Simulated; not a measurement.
# Molecular dynamics of Ca4Mg3C8O24, charge -2

input.yaml

```yaml
accuracy: low
crystal:
  lattice:
    - [-4.90416, -2.831418, 5.44748]
    - [4.90416, -2.831418, 5.44748]
    - [0.0, 5.662836, 5.44748]
  atoms:
    - { symbol: Ca, position: [0.0, 0.0, 0.0] }
    - { symbol: Mg, position: [0.5, 0.5, 0.5] }
    - { symbol: C, position: [0.24287, 0.24287, 0.24287] }
    - { symbol: C, position: [0.75713, 0.75713, 0.75713] }
    - { symbol: O, position: [0.62004, 0.38535, 0.72667] }
    - { symbol: O, position: [0.72667, 0.62004, 0.38535] }
    - { symbol: O, position: [0.38535, 0.72667, 0.62004] }
    - { symbol: O, position: [0.37996, 0.61465, 0.27333] }
    - { symbol: O, position: [0.27333, 0.37996, 0.61465] }
    - { symbol: O, position: [0.61465, 0.27333, 0.37996] }
    - { symbol: Ca, position: [0.5, 0.5, 0.0] }
    - { symbol: C, position: [0.74287, 0.74287, 0.24287] }
    - { symbol: C, position: [0.25713, 0.25713, 0.75713] }
    - { symbol: O, position: [0.12004, 0.88535, 0.72667] }
    - { symbol: O, position: [0.22667, 0.12004, 0.38535] }
    - { symbol: O, position: [0.88535, 0.22667, 0.62004] }
    - { symbol: O, position: [0.87996, 0.11465, 0.27333] }
    - { symbol: O, position: [0.77333, 0.87996, 0.61465] }
    - { symbol: O, position: [0.11465, 0.77333, 0.37996] }
    - { symbol: Ca, position: [0.5, 0.0, 0.5] }
    - { symbol: Mg, position: [0.0, 0.5, 0.0] }
    - { symbol: C, position: [0.74287, 0.24287, 0.74287] }
    - { symbol: C, position: [0.25713, 0.75713, 0.25713] }
    - { symbol: O, position: [0.12004, 0.38535, 0.22667] }
    - { symbol: O, position: [0.22667, 0.62004, 0.88535] }
    - { symbol: O, position: [0.88535, 0.72667, 0.12004] }
    - { symbol: O, position: [0.87996, 0.61465, 0.77333] }
    - { symbol: O, position: [0.77333, 0.37996, 0.11465] }
    - { symbol: O, position: [0.11465, 0.27333, 0.87996] }
    - { symbol: Ca, position: [0.0, 0.5, 0.5] }
    - { symbol: Mg, position: [0.5, 0.0, 0.0] }
    - { symbol: C, position: [0.24287, 0.74287, 0.74287] }
    - { symbol: C, position: [0.75713, 0.25713, 0.25713] }
    - { symbol: O, position: [0.62004, 0.88535, 0.22667] }
    - { symbol: O, position: [0.72667, 0.12004, 0.88535] }
    - { symbol: O, position: [0.38535, 0.22667, 0.12004] }
    - { symbol: O, position: [0.37996, 0.11465, 0.77333] }
    - { symbol: O, position: [0.27333, 0.87996, 0.11465] }
    - { symbol: O, position: [0.61465, 0.77333, 0.87996] }
total_charge: -2
basis:
  ecutwfc: 420.0
kpoints:
  mp_grid: { grid: [1, 1, 1] }
hamiltonian:
  xc: pbe
  dispersion: d3bj
scf:
  occupations: { method: fermi_dirac, width: 0.05 }
  lower_state_search: "off"
md:
  timestep: 1.5
  n_steps: 400
  ensemble: nve
  temperature: 1400.0
  initial_velocities: maxwell_boltzmann
  seed: 615166
```

Run as:

```bash
$ dft run input.yaml --threads 2 --pin off --max-ram 5120MiB --backend cpu --events-out ev --progress --plain --runs-dir out
```

It starts from an unrelaxed structure (largest force component 2.81 eV/Å).

Output, in part (step lines):

```
md step     0: t =     0.00 fs  T =  1400.0 K  F+E_penalty+E_count = -28678.51583708 eV  E_kin = 6.876632 eV  conserved = -28671.63920514 eV  (10 SCF iters)
[... lines left out ...]
```

The steps, from the saved trajectory:

```csv
time (fs),T (K),potential energy less start (eV),conserved less start (meV/atom)
0.0,1400,0.000,0.00
19.5,1027,1.848,0.43
39.0,824,2.841,0.24
58.5,679,3.566,0.59
78.0,809,2.932,0.78
97.5,883,2.575,0.89
117.0,908,2.421,0.15
136.5,735,3.288,0.59
156.0,738,3.268,0.40
175.5,835,2.803,0.66
195.0,970,2.136,0.56
214.5,826,2.842,0.62
234.0,634,3.792,0.79
253.5,696,3.487,0.76
273.0,739,3.274,0.71
292.5,731,3.319,0.80
312.0,764,3.152,0.73
331.5,813,2.919,0.87
351.0,953,2.211,0.45
370.5,854,2.709,0.64
390.0,667,3.628,0.75
409.5,744,3.248,0.64
429.0,798,2.974,0.47
448.5,937,2.289,0.35
468.0,976,2.109,0.66
487.5,864,2.655,0.52
507.0,774,3.108,0.88
526.5,829,2.836,0.80
546.0,915,2.411,0.72
565.5,977,2.091,0.36
585.0,716,3.386,0.68
```

The run went to its last step. The conserved energy stayed within 1.4 meV per atom of its start (net change 0.86 meV per atom), so there is no drift, though single steps change it by up to 31 meV in the whole system, a sign of fast motions only just resolved. A run of 0.6 ps of so small a system gives no equilibrium averages. Limits of this set-up: coarse k mesh, low accuracy level, charged cell in a uniform background, uncorrected.

Mean squared displacements from the first frame to the last, about the centre of mass: Ca 0.11 Å², Mg 0.04 Å², C 0.06 Å², O 0.09 Å².

Last frame:

```xyz
39
Lattice="-4.9042 -2.8314 5.4475 4.9042 -2.8314 5.4475 0.0000 5.6628 5.4475" Properties=species:S:1:pos:R:3
Ca -0.049 0.123 -0.222
Mg -0.045 0.061 8.212
C -0.216 -0.254 3.974
C 0.189 -0.182 12.451
O -0.992 1.725 9.442
O -0.559 -1.506 9.491
O 1.686 0.445 9.456
O 1.079 -1.240 6.931
O 0.400 1.587 6.736
O -1.455 -0.410 6.838
Ca 0.329 -2.933 5.790
C -0.120 -2.721 9.589
C 0.051 2.802 6.647
O 3.645 1.385 9.337
O -0.734 0.929 3.991
O -2.911 0.500 9.628
O -3.380 -1.309 6.626
O 0.588 -1.285 12.489
O 3.031 -0.284 6.547
Ca -2.516 1.392 5.543
Mg 2.282 -1.499 2.713
C -2.339 1.603 9.541
C 2.382 -1.291 6.966
O 1.183 -0.273 4.047
O 1.769 2.538 9.311
O -0.872 -3.763 9.596
O -1.120 0.158 12.371
O -1.727 -2.627 7.126
O 0.902 3.765 6.712
Ca 2.092 1.383 5.339
Mg -2.591 -1.455 2.926
C 2.414 1.464 9.373
C -2.204 -1.492 6.826
O 1.154 -2.919 9.743
O -2.984 2.771 9.752
O -0.753 -1.414 3.585
O -1.190 3.025 6.532
O 3.017 -2.455 6.815
O 1.004 0.892 12.388
```

The run took 15 min on 2 threads of Arm Neoverse V2, with other jobs on the host, peak memory 0.6 GiB.
